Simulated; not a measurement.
# C₂H₇ClSi₂: single points with varied inputs, part 2 of 2

Gaussian basis; the settings change from run to run.

### Step 9. B2GP-PLYP/aug-cc-pVTZ

This run has charge +1, multiplicity 2, a grid of angular degree 23, high accuracy.

Contents of in.yaml:

```yaml
crystal:
  periodic: [false, false, false]
  atoms:
    - {symbol: Si, position_ang: [-1.850393, 1.010013, 0.962481]}
    - {symbol: C, position_ang: [-0.187986, 0.238032, 0.609657]}
    - {symbol: C, position_ang: [0.147268, -0.296930, -0.569581]}
    - {symbol: Si, position_ang: [1.804716, -1.070850, -0.866942]}
    - {symbol: Cl, position_ang: [2.783386, -0.082695, -2.386380]}
    - {symbol: H, position_ang: [-2.518988, 0.302637, 2.087403]}
    - {symbol: H, position_ang: [-2.690111, 0.915565, -0.259465]}
    - {symbol: H, position_ang: [-1.684606, 2.436040, 1.351341]}
    - {symbol: H, position_ang: [0.552950, 0.226008, 1.411092]}
    - {symbol: H, position_ang: [-0.581061, -0.285830, -1.381000]}
    - {symbol: H, position_ang: [1.682642, -2.486436, -1.291428]}
    - {symbol: H, position_ang: [2.619184, -0.960653, 0.366920]}
basis:
  gaussian: {orbitals: aug-cc-pVTZ, final_grid: {core_spheres: 8, valence_spheres: 7, degree: 23}}
total_charge: 1
magnetization: {spin_polarized: true, initial_magnetization: 1}
hamiltonian: {xc: {name: B2GP-PLYP}}
accuracy: high
```

On the command line:

```bash
$ dft run in.yaml --threads 4 --pin off --events-out ev --progress --plain --max-ram 10444MiB
```

Log, cut to the lines that bear on the results:

```text
Functional definition: B2GP-PLYP
  name "B2GP-PLYP"
  cite "Karton, Tarnopolsky, Lamère, Schatz & Martin, J. Phys. Chem. A 112, 12868 (2008) doi:10.1021/jp801805p"
  cite "Becke, Phys. Rev. A 38, 3098 (1988) doi:10.1103/PhysRevA.38.3098"
  cite "Lee, Yang & Parr, Phys. Rev. B 37, 785 (1988) doi:10.1103/PhysRevB.37.785"
[...]
6126 factors; integrals over basis functions are off by at most 4.8e-9 eV
[...]
mean field -30434.23390180 eV, -1118.4374668266 hartree, gradient 8.3e-8 eV, S^2 0.755012; 4 other end points of the search recorded, 0 dependent functions left out
17 core orbitals not correlated: weight in the atoms' cores, before any rotation towards them, 1.000 or more for the frozen orbitals, at most 0.000 for the correlated occupied ones
reference -30434.23393733 eV, -1118.4374681321 hartree; 15, 14 occupied and 371, 372 virtual orbitals, 6126 factors
second order -22.39698336 eV of doubles, -0.00000000 eV of singles
Total energy: -30442.29685134 eV, -1118.7337747568 hartree
```

Wall time 2 min (4 threads of Arm Neoverse V2, shared host); peak memory 6.7 GiB.

⟨S²⟩ 0.755.

### Step 10. r2SCAN0/aug-cc-pVDZ

Options: multiplicity 3, atoms shaken by 0.15 Å, D3(BJ) with three-body dispersion.

Contents of in.yaml:

```yaml
crystal:
  periodic: [false, false, false]
  atoms:
    - {symbol: Si, position_ang: [-1.921588, 1.253986, 0.763977]}
    - {symbol: C, position_ang: [-0.231123, 0.346288, 0.437577]}
    - {symbol: C, position_ang: [0.211147, -0.284467, -0.461639]}
    - {symbol: Si, position_ang: [1.957976, -1.091421, -0.882584]}
    - {symbol: Cl, position_ang: [2.612877, -0.086611, -2.444219]}
    - {symbol: H, position_ang: [-2.440009, 0.415698, 2.177050]}
    - {symbol: H, position_ang: [-2.606388, 0.928216, -0.278906]}
    - {symbol: H, position_ang: [-1.692512, 2.088371, 1.390237]}
    - {symbol: H, position_ang: [0.459477, 0.306654, 1.454231]}
    - {symbol: H, position_ang: [-0.654206, -0.628690, -1.330060]}
    - {symbol: H, position_ang: [1.727933, -2.583700, -1.208729]}
    - {symbol: H, position_ang: [2.664717, -0.917335, 0.333218]}
basis:
  gaussian: {orbitals: aug-cc-pVDZ}
magnetization: {spin_polarized: true, initial_magnetization: 2}
hamiltonian: {xc: {name: r2SCAN0}, dispersion: d3bjatm}
output: {forces: true}
```

Launched as before.

Log, cut to the lines that bear on the results:

```text
Functional definition: r2SCAN0
  name "r2SCAN0"
  cite "Bursch, Neugebauer, Ehlert & Grimme, J. Chem. Phys. 156, 134105 (2022) doi:10.1063/5.0086040"
  cite "Furness, Kaplan, Ning, Perdew & Sun, J. Phys. Chem. Lett. 11, 8208 (2020) doi:10.1021/acs.jpclett.0c02405"
  cite "Furness, Kaplan, Ning, Perdew & Sun, J. Phys. Chem. Lett. 11, 9248 (2020) doi:10.1021/acs.jpclett.0c03077"
  parent r2scan
[...]
1887 factors; integrals over basis functions are off by at most 7.7e-4 eV
[...]
mean field -30451.55526126 eV, -1119.0740150458 hartree, gradient 4.0e-5 eV, S^2 2.013663; 2 other end points of the search recorded, 0 dependent functions left out
[...]
reference -30451.55531112 eV, -1119.0740168780 hartree; 33, 31 occupied and 157, 159 virtual orbitals, 1887 factors
Total energy: -30451.66328532 eV, -1119.0779848568 hartree
[...]
Atom 2 at     0.211147    -0.284467    -0.461639 Å, force     5.172527   -10.610253   -15.771218 eV/Å
Atom 3 at     1.957976    -1.091421    -0.882584 Å, force    -3.910895    -0.858870     0.697513 eV/Å
Atom 4 at     2.612877    -0.086611    -2.444219 Å, force     1.504547     1.059602    -2.227671 eV/Å
Atom 5 at    -2.440009     0.415698     2.177050 Å, force     0.118832     0.342490    -1.757950 eV/Å
Atom 6 at    -2.606388     0.928216    -0.278906 Å, force    -3.308003    -0.628126    -4.397191 eV/Å
Atom 7 at    -1.692512     2.088371     1.390237 Å, force     3.615142    17.087330    10.823690 eV/Å
Atom 8 at     0.459477     0.306654     1.454231 Å, force    -2.355443    -0.306992    -1.587381 eV/Å
Atom 9 at    -0.654206    -0.628690    -1.330060 Å, force     2.076077    -0.397908     2.200552 eV/Å
Atom 10 at     1.727933    -2.583700    -1.208729 Å, force     0.245236     1.002964     0.055860 eV/Å
Atom 11 at     2.664717    -0.917335     0.333218 Å, force     0.999468     0.182824     1.105449 eV/Å
Dipole moment:    -0.092474     0.071667     0.016421 e Å
```

Run time: 17 s. Hardware: 4 threads of Arm Neoverse V2, shared host; peak memory 0.93 GiB.

Largest force 20.547 eV/Å, dipole 0.57 D, ⟨S²⟩ 2.014.

### Step 11. The runs in one table

```
                level  charge  multiplicity               geometry  functions  energy (eV)   time
    LC-wPBE/6-31++G**       0             1                relaxed        149   -30455.470  2.1 s
     SPW92/def2-mTZVP       0             1                 shaken        125   -30340.817  0.8 s
      wB97X/def2-SVPD       0             1                 shaken        171   -30455.438   23 s
            MP2/6-31G       1             2                relaxed         71   -30393.366  2.5 s
  r2SCAN/x2c-TZVPPall       0             1                relaxed        286   -30537.246   12 s
   SPW92/ANO-RCC-VTZP       0             1  relaxed, point charge        260   -30415.672  2.3 s
        PBE/def2-TZVP       1             2                relaxed        215   -30442.280   26 s
B2GP-PLYP/aug-cc-pVTZ       1             2                relaxed        403   -30442.297  2 min
  r2SCAN0/aug-cc-pVDZ       0             3                 shaken        190   -30451.663   17 s
```

### Step 12. Summary of results

This closing draws on all 2 parts.

| quantity | value |
| --- | --- |
| runs | 9 |
| quickest | SPW92/def2-mTZVP, 0.8 s |
| slowest | B2GP-PLYP/aug-cc-pVTZ, 2 min |
| spread of total energies, same state and geometry | 81.8 eV |

What this shows: Run time spans a factor of 150, from SPW92/def2-mTZVP to B2GP-PLYP/aug-cc-pVTZ. The jobs differ in tasks and options as well as level. The totals spread over 82 eV; they can't be compared across methods or bases. Some of these runs are scalar-relativistic and others not, which shifts the totals of all-electron atoms past neon by eV; core potentials, where a basis has them, take the core out of the total altogether. At the PBE0-D4/def2-TZVP geometry and in the same state, runs without warnings or point charges leave forces up to 0.20 eV/Å (LC-wPBE/6-31++G**), against 8.2 eV/Å where the atoms were moved.
